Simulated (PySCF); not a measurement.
# C7H8OSi (SMILES C1=C[C@H]2C=C[Si@H](C=C2)O1) at TPSS-D3(BJ)/6-311G (Cartesian functions, IEF-PCM water)

Aim: the energy change on altering one bond length of C7H8OSi at TPSS-D3(BJ)/6-311G (Cartesian functions, IEF-PCM water), from 2 runs. The job is set up through a Python script.

The calculation is run with PySCF 2.14.0.

2 further runs of the same task are left out: 2 set aside as unsound or not needed.

## (1) The system as given

C7H8OSi: 17 atoms, total charge 0, spin state singlet. SMILES: `C1=C[C@H]2C=C[Si@H](C=C2)O1`. The coordinates come from a GFN2-xTB relaxation.

Some bond lengths: C1–C2 1.327 Å, C2–C3 1.520 Å, C3–C4 1.510 Å, C4–C5 1.328 Å, C5–Si6 1.881 Å, Si6–C7 1.881 Å, C3–C8 1.510 Å, C7–C8 1.328 Å, C1–O9 1.347 Å, Si6–O9 1.655 Å, C1–H10 1.085 Å, C2–H11 1.079 Å, C3–H12 1.093 Å, C4–H13 1.084 Å, C5–H14 1.080 Å, Si6–H15 1.447 Å. Some angles: C1–C2–C3 126.8°, C2–C1–O9 127.9°, C2–C3–C4 108.9°, C2–C3–C8 108.9°, C4–C3–C8 113.4°, C3–C4–C5 122.1°, C4–C5–Si6 113.5°, C5–Si6–C7 99.1°, C5–Si6–O9 105.1°, C7–Si6–O9 105.1°.

## (2) Energy and gradient at TPSS-D3(BJ)/6-311G (Cartesian functions, IEF-PCM water)

run.py reads:

```python
# C1=C[C@H]2C=C[Si@H](C=C2)O1
from pyscf import gto, dft, solvent

molecule = gto.Mole()
molecule.atom = [
    ('C', (-0.712480, -1.787710, 0.000000)),
    ('C', (-1.463190, -0.692980, 0.000000)),
    ('C', (-0.974110, 0.746540, -0.000000)),
    ('C', (-0.182880, 0.993460, 1.262520)),
    ('C', (1.043590, 0.513140, 1.431360)),
    ('Si', (1.636060, -0.553320, -0.000000)),
    ('C', (1.043590, 0.513140, -1.431360)),
    ('C', (-0.182880, 0.993460, -1.262520)),
    ('O', (0.632490, -1.869280, -0.000000)),
    ('H', (-1.174010, -2.769640, 0.000000)),
    ('H', (-2.533590, -0.830010, -0.000000)),
    ('H', (-1.852770, 1.397450, -0.000000)),
    ('H', (-0.688340, 1.569390, 2.028920)),
    ('H', (1.581610, 0.700160, 2.348370)),
    ('H', (2.933610, -1.193370, -0.000000)),
    ('H', (1.581610, 0.700160, -2.348370)),
    ('H', (-0.688340, 1.569390, -2.028920)),
]
molecule.cart = True
molecule.verbose = 4
molecule.basis = '6-311g'
molecule.spin = 0
molecule.max_memory = 9920
molecule.build()

mf = dft.RKS(molecule)
mf.xc = 'tpss'
mf = mf.PCM()
mf.with_solvent.method = 'IEF-PCM'
mf.with_solvent.eps = 78.3553
mf.disp = 'd3bj'
mf.kernel()

e_final = mf.e_tot
print('E(%s) = %.9f' % ('TPSS', e_final))
grad = mf.nuc_grad_method().kernel()
```

On the command line:

```sh
OMP_NUM_THREADS=8 python run.py
```

Output:

```text
PySCF version 2.14.0

[INPUT] num. atoms = 17
[INPUT] num. electrons = 72
[INPUT] charge = 0
[INPUT] spin (= nelec alpha-beta = 2S) = 0
[INPUT] symmetry False subgroup None
[INPUT] Mole.unit = angstrom
[INPUT] Cartesian GTO integrals (6d 10f)
[INPUT] Symbol           X                Y                Z      unit          X                Y                Z       unit  Magmom
[INPUT]  1 C     -0.712480000000  -1.787710000000   0.000000000000 AA   -1.346392069230  -3.378282290146   0.000000000000 Bohr   0.0
[INPUT]  2 C     -1.463190000000  -0.692980000000   0.000000000000 AA   -2.765028368202  -1.309542409801   0.000000000000 Bohr   0.0
[INPUT]  3 C     -0.974110000000   0.746540000000   0.000000000000 AA   -1.840801115200   1.410756141033   0.000000000000 Bohr   0.0
[INPUT]  4 C     -0.182880000000   0.993460000000   1.262520000000 AA   -0.345593113660   1.877367315710   2.385817026786 Bohr   0.0
[INPUT]  5 C      1.043590000000   0.513140000000   1.431360000000 AA    1.972099286335   0.969694063559   2.704878385657 Bohr   0.0
[INPUT]  6 Si     1.636060000000  -0.553320000000   0.000000000000 AA    3.091705323356  -1.045623259244   0.000000000000 Bohr   0.0
[INPUT]  7 C      1.043590000000   0.513140000000  -1.431360000000 AA    1.972099286335   0.969694063559  -2.704878385657 Bohr   0.0
[INPUT]  8 C     -0.182880000000   0.993460000000  -1.262520000000 AA   -0.345593113660   1.877367315710  -2.385817026786 Bohr   0.0
[INPUT]  9 O      0.632490000000  -1.869280000000   0.000000000000 AA    1.195232876526  -3.532427250127   0.000000000000 Bohr   0.0
[INPUT] 10 H     -1.174010000000  -2.769640000000   0.000000000000 AA   -2.218557367501  -5.233861063640   0.000000000000 Bohr   0.0
[INPUT] 11 H     -2.533590000000  -0.830010000000   0.000000000000 AA   -4.787791211937  -1.568491580650   0.000000000000 Bohr   0.0
[INPUT] 12 H     -1.852770000000   1.397450000000   0.000000000000 AA   -3.501227871810   2.640797772773   0.000000000000 Bohr   0.0
[INPUT] 13 H     -0.688340000000   1.569390000000   2.028920000000 AA   -1.300774080583   2.965717282631   3.834103128653 Bohr   0.0
[INPUT] 14 H      1.581610000000   0.700160000000   2.348370000000 AA    2.988809735873   1.323110643375   4.437776139145 Bohr   0.0
[INPUT] 15 H      2.933610000000  -1.193370000000   0.000000000000 AA    5.543719456285  -2.255142465272   0.000000000000 Bohr   0.0
[INPUT] 16 H      1.581610000000   0.700160000000  -2.348370000000 AA    2.988809735873   1.323110643375  -4.437776139145 Bohr   0.0
[INPUT] 17 H     -0.688340000000   1.569390000000  -2.028920000000 AA   -1.300774080583   2.965717282631  -3.834103128653 Bohr   0.0

nuclear repulsion = 520.89273977955
number of shells = 91
number of NR pGTOs = 288
number of NR cGTOs = 149
basis = 6-311g
ecp = {}

******** <class 'pyscf.solvent._attach_solvent.PCMRKS'> ********
method = PCMRKS
initial guess = minao
damping factor = 0
level_shift factor = 0
DIIS = <class 'pyscf.scf.diis.CDIIS'>
diis_start_cycle = 1
diis_space = 8
diis_damp = 0
SCF conv_tol = 1e-09
SCF conv_tol_grad = None
SCF max_cycles = 50
direct_scf = True
direct_scf_tol = 1e-13
XC library pyscf.dft.libxc version 7.0.0
    S. Lehtola, C. Steigemann, M. J.T. Oliveira, and M. A.L. Marques.,  SoftwareX 7, 1–5 (2018)
XC functionals = tpss
    J. Tao, J. P. Perdew, V. N. Staroverov, and G. E. Scuseria.,  Phys. Rev. Lett. 91, 146401 (2003)
    J. Tao, J. P. Perdew, V. N. Staroverov, and G. E. Scuseria.,  Phys. Rev. Lett. 91, 146401 (2003)
radial grids:
    Treutler-Ahlrichs [JCP 102, 346 (1995); DOI:10.1063/1.469408] (M4) radial grids

becke partition: Becke, JCP 88, 2547 (1988); DOI:10.1063/1.454033
pruning grids: <function nwchem_prune>
grids dens level: 3
symmetrized grids: False
atomic radii adjust function: <function treutler_atomic_radii_adjust>
small_rho_cutoff = 0
******** <class 'pyscf.solvent.pcm.PCM'> (In testing) ********

WARN: PCM is an experimental feature. It is still in testing.
Features and APIs may be changed in the future.

lebedev_order = 29 (302 grids per sphere)
eps = 78.3553
frozen = False
Set gradient conv threshold to 3.16228e-05
Initial guess from minao.
tot grids = 210552
PCM E_diel = -0.000368027411300567
Solvent Energy = -0.000368027411300567
Calc dispersion correction with DFTD3.
Parameters: xc=tpss, version=d3bj, atm=False
init E= -637.604131545963
  HOMO = -0.268592011875606  LUMO = -0.119130179674749  gap/eV = 4.06706
PCM E_diel = -0.0140998030222515
Solvent Energy = -0.0140998030222515
cycle= 1 E= -636.157907918289  delta_E= 1.45  |g|= 0.87  |ddm|= 3.84
  HOMO = -0.0928268747834783  LUMO = -0.00954773026997564  gap/eV = 2.26614
PCM E_diel = -0.00424923611258273
Solvent Energy = -0.00424923611258273
cycle= 2 E= -635.800097296669  delta_E= 0.358  |g|= 1.58  |ddm|= 2.38
  HOMO = -0.184956826255829  LUMO = -0.0509015671054149  gap/eV = 3.64783
PCM E_diel = -0.0132281041296143
Solvent Energy = -0.0132281041296143
cycle= 3 E= -636.28317581292  delta_E= -0.483  |g|= 0.348  |ddm|= 1.92
  HOMO = -0.195781692006256  LUMO = -0.064079013366261  gap/eV = 3.58381
PCM E_diel = -0.00816850678589618
Solvent Energy = -0.00816850678589618
cycle= 4 E= -636.310123323581  delta_E= -0.0269  |g|=  0.1  |ddm|= 0.427
  HOMO = -0.192903743421122  LUMO = -0.0605951924950835  gap/eV = 3.60030
PCM E_diel = -0.00894810368663088
Solvent Energy = -0.00894810368663088
cycle= 5 E= -636.31194843757  delta_E= -0.00183  |g|= 0.0606  |ddm|= 0.147
  HOMO = -0.192020372575089  LUMO = -0.0598657168422905  gap/eV = 3.59611
PCM E_diel = -0.00826110757066754
Solvent Energy = -0.00826110757066754
cycle= 6 E= -636.312863424442  delta_E= -0.000915  |g|= 0.0113  |ddm|= 0.0563
  HOMO = -0.192093254279783  LUMO = -0.0602384268916582  gap/eV = 3.58795
PCM E_diel = -0.00839064594065465
Solvent Energy = -0.00839064594065465
cycle= 7 E= -636.312889362021  delta_E= -2.59e-05  |g|= 0.0065  |ddm|= 0.0201
  HOMO = -0.192264718334944  LUMO = -0.0603296883038763  gap/eV = 3.59014
PCM E_diel = -0.0084042267344779
Solvent Energy = -0.0084042267344779
cycle= 8 E= -636.312900520829  delta_E= -1.12e-05  |g|= 0.00128  |ddm|= 0.00677
  HOMO = -0.192251490729328  LUMO = -0.0602249294004731  gap/eV = 3.59263
PCM E_diel = -0.0083985102678071
Solvent Energy = -0.0083985102678071
cycle= 9 E= -636.312900935326  delta_E= -4.14e-07  |g|= 0.000318  |ddm|= 0.0019
  HOMO = -0.192237256499436  LUMO = -0.0602389740697949  gap/eV = 3.59186
PCM E_diel = -0.0083984867529249
Solvent Energy = -0.0083984867529249
cycle= 10 E= -636.31290095735  delta_E= -2.2e-08  |g|= 9.69e-05  |ddm|= 0.000465
  HOMO = -0.192251921932386  LUMO = -0.0602435716751473  gap/eV = 3.59213
PCM E_diel = -0.00839978926345668
Solvent Energy = -0.00839978926345668
cycle= 11 E= -636.312900959736  delta_E= -2.39e-09  |g|= 3.55e-05  |ddm|= 0.000158
  HOMO = -0.192248076929034  LUMO = -0.0602417456924902  gap/eV = 3.59208
PCM E_diel = -0.00839955106401264
Solvent Energy = -0.00839955106401264
cycle= 12 E= -636.312900960016  delta_E= -2.8e-10  |g|= 4.83e-06  |ddm|= 3.46e-05
  HOMO = -0.192247740761364  LUMO = -0.0602418922943075  gap/eV = 3.59206
PCM E_diel = -0.00839937331267472
Solvent Energy = -0.00839937331267472
Extra cycle  E= -636.312900959989  delta_E= 2.71e-11  |g|= 1.25e-05  |ddm|= 1.92e-05
converged SCF energy = -636.312900959989
E(TPSS) = -636.312900960

******** <class 'pyscf.solvent.grad.pcm.PCMGradients'> for <class 'pyscf.solvent._attach_solvent.PCMRKS'> ********
unit = Eh/Bohr
grid_response = False
Calc dispersion correction with DFTD3.
Parameters: xc=tpss, version=d3bj, atm=False
--------------- PCMRKS (+PCM) gradients ---------------
         x                y                z
0 C     0.0289172416     0.0269198721     0.0000000000
1 C     0.0194015558    -0.0104559090    -0.0000000000
2 C     0.0102636573    -0.0077726209    -0.0000000000
3 C     0.0146586525    -0.0110525678    -0.0049283149
4 C    -0.0242032010     0.0085003241    -0.0067145731
5 Si    -0.0249786937    -0.0492094275    -0.0000000000
6 C    -0.0242032010     0.0085003241     0.0067145731
7 C     0.0146586525    -0.0110525678     0.0049283149
8 O     0.0022336604     0.0432956555     0.0000000000
9 H     0.0001739411     0.0003376936    -0.0000000000
10 H     0.0037776014     0.0018201342    -0.0000000000
11 H    -0.0013775000     0.0013684932     0.0000000000
12 H     0.0011994185    -0.0014957028    -0.0036821273
13 H    -0.0026124364     0.0004976878    -0.0042033119
14 H    -0.0165635072     0.0008117273    -0.0000000000
15 H    -0.0026124364     0.0004976878     0.0042033119
16 H     0.0011994185    -0.0014957028     0.0036821273
----------------------------------------------
```

Run time: 38 s. Hardware: 8 threads of Arm Neoverse V1, shared host; peak memory 1.9 GiB.

## (3) The distorted shape

job.py reads:

```python
import pyscf.grad
from pyscf import gto, dft, solvent

molecule = gto.M(
    atom=[
    ('C', (-0.605440, -1.774007, 0.000000)),
    ('C', (-1.356150, -0.679277, 0.000000)),
    ('C', (-0.867070, 0.760243, 0.000000)),
    ('C', (-0.075840, 1.007163, 1.262520)),
    ('C', (1.150630, 0.526843, 1.431360)),
    ('Si', (1.743100, -0.539617, 0.000000)),
    ('C', (1.150630, 0.526843, -1.431360)),
    ('C', (-0.075840, 1.007163, -1.262520)),
    ('O', (0.739530, -1.855577, 0.000000)),
    ('H', (-1.066970, -2.755937, 0.000000)),
    ('H', (-2.533590, -0.830010, -0.000000)),
    ('H', (-1.745730, 1.411153, 0.000000)),
    ('H', (-0.581300, 1.583093, 2.028920)),
    ('H', (1.688650, 0.713863, 2.348370)),
    ('H', (3.040650, -1.179667, 0.000000)),
    ('H', (1.688650, 0.713863, -2.348370)),
    ('H', (-0.581300, 1.583093, -2.028920)),
],
    basis='6-311g',
    max_memory=9920,
    charge=0,
    cart=True,
    verbose=4,
)

mf = dft.RKS(molecule, xc='tpss')
mf = mf.PCM()
mf.with_solvent.method = 'IEF-PCM'
mf.with_solvent.eps = 78.3553  # water
mf.disp = 'd3bj'
mf.kernel()

e_final = mf.e_tot
print('E(%s) = %.9f' % ('TPSS', e_final))
grad = mf.Gradients().kernel()
```

On the command line:

```sh
OMP_NUM_THREADS=8 python job.py
```

Output:

```text
PySCF version 2.14.0

[INPUT] num. atoms = 17
[INPUT] num. electrons = 72
[INPUT] charge = 0
[INPUT] spin (= nelec alpha-beta = 2S) = 0
[INPUT] symmetry False subgroup None
[INPUT] Mole.unit = angstrom
[INPUT] Cartesian GTO integrals (6d 10f)
[INPUT] Symbol           X                Y                Z      unit          X                Y                Z       unit  Magmom
[INPUT]  1 C     -0.605440000000  -1.774007000000   0.000000000000 AA   -1.144115784857  -3.352387373061   0.000000000000 Bohr   0.0
[INPUT]  2 C     -1.356150000000  -0.679277000000   0.000000000000 AA   -2.562752083829  -1.283647492716   0.000000000000 Bohr   0.0
[INPUT]  3 C     -0.867070000000   0.760243000000   0.000000000000 AA   -1.638524830827   1.436651058118   0.000000000000 Bohr   0.0
[INPUT]  4 C     -0.075840000000   1.007163000000   1.262520000000 AA   -0.143316829287   1.903262232795   2.385817026786 Bohr   0.0
[INPUT]  5 C      1.150630000000   0.526843000000   1.431360000000 AA    2.174375570708   0.995588980644   2.704878385657 Bohr   0.0
[INPUT]  6 Si     1.743100000000  -0.539617000000   0.000000000000 AA    3.293981607729  -1.019728342159   0.000000000000 Bohr   0.0
[INPUT]  7 C      1.150630000000   0.526843000000  -1.431360000000 AA    2.174375570708   0.995588980644  -2.704878385657 Bohr   0.0
[INPUT]  8 C     -0.075840000000   1.007163000000  -1.262520000000 AA   -0.143316829287   1.903262232795  -2.385817026786 Bohr   0.0
[INPUT]  9 O      0.739530000000  -1.855577000000   0.000000000000 AA    1.397509160900  -3.506532333042   0.000000000000 Bohr   0.0
[INPUT] 10 H     -1.066970000000  -2.755937000000   0.000000000000 AA   -2.016281083127  -5.207966146555   0.000000000000 Bohr   0.0
[INPUT] 11 H     -2.533590000000  -0.830010000000   0.000000000000 AA   -4.787791211937  -1.568491580650   0.000000000000 Bohr   0.0
[INPUT] 12 H     -1.745730000000   1.411153000000   0.000000000000 AA   -3.298951587437   2.666692689858   0.000000000000 Bohr   0.0
[INPUT] 13 H     -0.581300000000   1.583093000000   2.028920000000 AA   -1.098497796210   2.991612199716   3.834103128653 Bohr   0.0
[INPUT] 14 H      1.688650000000   0.713863000000   2.348370000000 AA    3.191086020247   1.349005560460   4.437776139145 Bohr   0.0
[INPUT] 15 H      3.040650000000  -1.179667000000   0.000000000000 AA    5.745995740659  -2.229247548187   0.000000000000 Bohr   0.0
[INPUT] 16 H      1.688650000000   0.713863000000  -2.348370000000 AA    3.191086020247   1.349005560460  -4.437776139145 Bohr   0.0
[INPUT] 17 H     -0.581300000000   1.583093000000  -2.028920000000 AA   -1.098497796210   2.991612199716  -3.834103128653 Bohr   0.0

nuclear repulsion = 520.319124020271
number of shells = 91
number of NR pGTOs = 288
number of NR cGTOs = 149
basis = 6-311g
ecp = {}

******** <class 'pyscf.solvent._attach_solvent.PCMRKS'> ********
method = PCMRKS
initial guess = minao
damping factor = 0
level_shift factor = 0
DIIS = <class 'pyscf.scf.diis.CDIIS'>
diis_start_cycle = 1
diis_space = 8
diis_damp = 0
SCF conv_tol = 1e-09
SCF conv_tol_grad = None
SCF max_cycles = 50
direct_scf = True
direct_scf_tol = 1e-13
XC library pyscf.dft.libxc version 7.0.0
    S. Lehtola, C. Steigemann, M. J.T. Oliveira, and M. A.L. Marques.,  SoftwareX 7, 1–5 (2018)
XC functionals = tpss
    J. Tao, J. P. Perdew, V. N. Staroverov, and G. E. Scuseria.,  Phys. Rev. Lett. 91, 146401 (2003)
    J. Tao, J. P. Perdew, V. N. Staroverov, and G. E. Scuseria.,  Phys. Rev. Lett. 91, 146401 (2003)
radial grids:
    Treutler-Ahlrichs [JCP 102, 346 (1995); DOI:10.1063/1.469408] (M4) radial grids

becke partition: Becke, JCP 88, 2547 (1988); DOI:10.1063/1.454033
pruning grids: <function nwchem_prune>
grids dens level: 3
symmetrized grids: False
atomic radii adjust function: <function treutler_atomic_radii_adjust>
small_rho_cutoff = 0
******** <class 'pyscf.solvent.pcm.PCM'> (In testing) ********

WARN: PCM is an experimental feature. It is still in testing.
Features and APIs may be changed in the future.

lebedev_order = 29 (302 grids per sphere)
eps = 78.3553
frozen = False
Set gradient conv threshold to 3.16228e-05
[... 1 set-up line as earlier in the session ...]
tot grids = 210552
PCM E_diel = -0.000370576927735652
Solvent Energy = -0.000370576927735652
Calc dispersion correction with DFTD3.
Parameters: xc=tpss, version=d3bj, atm=False
init E= -637.566523390873
  HOMO = -0.266283408157885  LUMO = -0.118835411526947  gap/eV = 4.01226
PCM E_diel = -0.0148118242541239
Solvent Energy = -0.0148118242541239
cycle= 1 E= -636.153367950086  delta_E= 1.41  |g|= 0.869  |ddm|= 3.84
  HOMO = -0.0940662171574731  LUMO = -0.00991782882412473  gap/eV = 2.28979
PCM E_diel = -0.00625416964679865
Solvent Energy = -0.00625416964679865
cycle= 2 E= -635.769890371423  delta_E= 0.383  |g|= 1.62  |ddm|= 2.43
  HOMO = -0.185292168468411  LUMO = -0.0508515918692172  gap/eV = 3.65831
PCM E_diel = -0.0131764088398576
Solvent Energy = -0.0131764088398576
cycle= 3 E= -636.27585130571  delta_E= -0.506  |g|= 0.357  |ddm|= 1.98
  HOMO = -0.19681681577633  LUMO = -0.0648640945752186  gap/eV = 3.59062
PCM E_diel = -0.00827986151815872
Solvent Energy = -0.00827986151815872
cycle= 4 E= -636.304724731933  delta_E= -0.0289  |g|= 0.102  |ddm|= 0.439
  HOMO = -0.193206754771212  LUMO = -0.0610401906079652  gap/eV = 3.59644
PCM E_diel = -0.00888054713384285
Solvent Energy = -0.00888054713384285
cycle= 5 E= -636.306553738676  delta_E= -0.00183  |g|= 0.0637  |ddm|= 0.151
  HOMO = -0.192595326851006  LUMO = -0.0603318127701618  gap/eV = 3.59907
PCM E_diel = -0.00823604748392747
Solvent Energy = -0.00823604748392747
cycle= 6 E= -636.307560943611  delta_E= -0.00101  |g|= 0.0116  |ddm|= 0.0587
  HOMO = -0.192716998090141  LUMO = -0.0607440619514302  gap/eV = 3.59117
PCM E_diel = -0.00836630080963516
Solvent Energy = -0.00836630080963516
cycle= 7 E= -636.307589121431  delta_E= -2.82e-05  |g|= 0.00664  |ddm|= 0.0211
  HOMO = -0.192879160635436  LUMO = -0.0608335331858961  gap/eV = 3.59314
PCM E_diel = -0.00838184209298236
Solvent Energy = -0.00838184209298236
cycle= 8 E= -636.307600679717  delta_E= -1.16e-05  |g|= 0.00137  |ddm|= 0.00689
  HOMO = -0.192858586310668  LUMO = -0.0607238573305987  gap/eV = 3.59557
PCM E_diel = -0.00837590386852473
Solvent Energy = -0.00837590386852473
cycle= 9 E= -636.307601154999  delta_E= -4.75e-07  |g|= 0.000314  |ddm|= 0.002
  HOMO = -0.192845144552358  LUMO = -0.0607381482894785  gap/eV = 3.59481
PCM E_diel = -0.00837561015440856
Solvent Energy = -0.00837561015440856
cycle= 10 E= -636.307601175457  delta_E= -2.05e-08  |g|= 0.000104  |ddm|= 0.000466
  HOMO = -0.192860782878197  LUMO = -0.060742513199361  gap/eV = 3.59512
PCM E_diel = -0.00837710482646392
Solvent Energy = -0.00837710482646392
cycle= 11 E= -636.307601178204  delta_E= -2.75e-09  |g|= 3.98e-05  |ddm|= 0.000166
  HOMO = -0.192856493074022  LUMO = -0.0607406058940571  gap/eV = 3.59506
PCM E_diel = -0.00837680171271593
Solvent Energy = -0.00837680171271593
cycle= 12 E= -636.307601178561  delta_E= -3.56e-10  |g|= 5.24e-06  |ddm|= 3.93e-05
  HOMO = -0.192856173107493  LUMO = -0.060740784897174  gap/eV = 3.59504
PCM E_diel = -0.00837662270459266
Solvent Energy = -0.00837662270459266
Extra cycle  E= -636.307601178528  delta_E= 3.21e-11  |g|= 1.37e-05  |ddm|= 2.09e-05
converged SCF energy = -636.307601178528
E(TPSS) = -636.307601179

******** <class 'pyscf.solvent.grad.pcm.PCMGradients'> for <class 'pyscf.solvent._attach_solvent.PCMRKS'> ********
unit = Eh/Bohr
grid_response = False
Calc dispersion correction with DFTD3.
Parameters: xc=tpss, version=d3bj, atm=False
--------------- PCMRKS (+PCM) gradients ---------------
         x                y                z
0 C     0.0314973365     0.0285700834     0.0000000000
1 C     0.0695391986    -0.0052912372     0.0000000000
2 C     0.0119914849    -0.0078568965    -0.0000000000
3 C     0.0146123123    -0.0109291243    -0.0051596863
4 C    -0.0240818868     0.0085033683    -0.0066970267
5 Si    -0.0254072581    -0.0492905437    -0.0000000000
6 C    -0.0240818868     0.0085033683     0.0066970267
7 C     0.0146123123    -0.0109291243     0.0051596863
8 O     0.0022182815     0.0428755656    -0.0000000000
9 H    -0.0000261889     0.0001702218    -0.0000000000
10 H    -0.0499166814    -0.0044437965     0.0000000000
11 H    -0.0017031756     0.0013033963    -0.0000000000
12 H     0.0012008767    -0.0014756751    -0.0036206112
13 H    -0.0026023250     0.0004873110    -0.0041701805
14 H    -0.0165197933     0.0008137774     0.0000000000
15 H    -0.0026023250     0.0004873110     0.0041701805
16 H     0.0012008767    -0.0014756751     0.0036206112
----------------------------------------------
```

Run time: 38 s. Hardware: 8 threads of Arm Neoverse V1, shared host; peak memory 2 GiB.

## (4) Outcome

At TPSS-D3(BJ)/6-311G (Cartesian functions, IEF-PCM water):

| quantity | value |
| --- | --- |
| first shape: total energy | -636.31290 Eh |
| first shape: dipole moment | 2.35 D |
| first shape: HOMO energy | -5.23 eV |
| first shape: LUMO energy | -1.64 eV |
| first shape: HOMO–LUMO gap | 3.59 eV |
| first shape: dispersion energy | -72.12 kJ/mol |
| first shape: solvent term in the energy | -22.1 kJ/mol |
| first shape: largest force on an atom | 2.838 eV/Å |
| distorted shape: total energy | -636.30760 Eh |
| distorted shape: dipole moment | 2.34 D |
| distorted shape: HOMO energy | -5.25 eV |
| distorted shape: LUMO energy | -1.65 eV |
| distorted shape: HOMO–LUMO gap | 3.60 eV |
| distorted shape: dispersion energy | -71.98 kJ/mol |
| distorted shape: solvent term in the energy | -22.0 kJ/mol |
| distorted shape: largest force on an atom | 3.586 eV/Å |
| energy change with the C2–H11 bond stretched from 1.079 to 1.187 Å | 0.144 eV |

**Reading.** With the C2–H11 bond stretched from 1.079 to 1.187 Å the energy rises by 0.14 eV (3.3 kcal/mol). The first shape isn't relaxed at this level, so the change isn't measured from a minimum. The largest force (first shape) is 2.84 eV/Å: the shape isn't a stationary point for this species at this level.
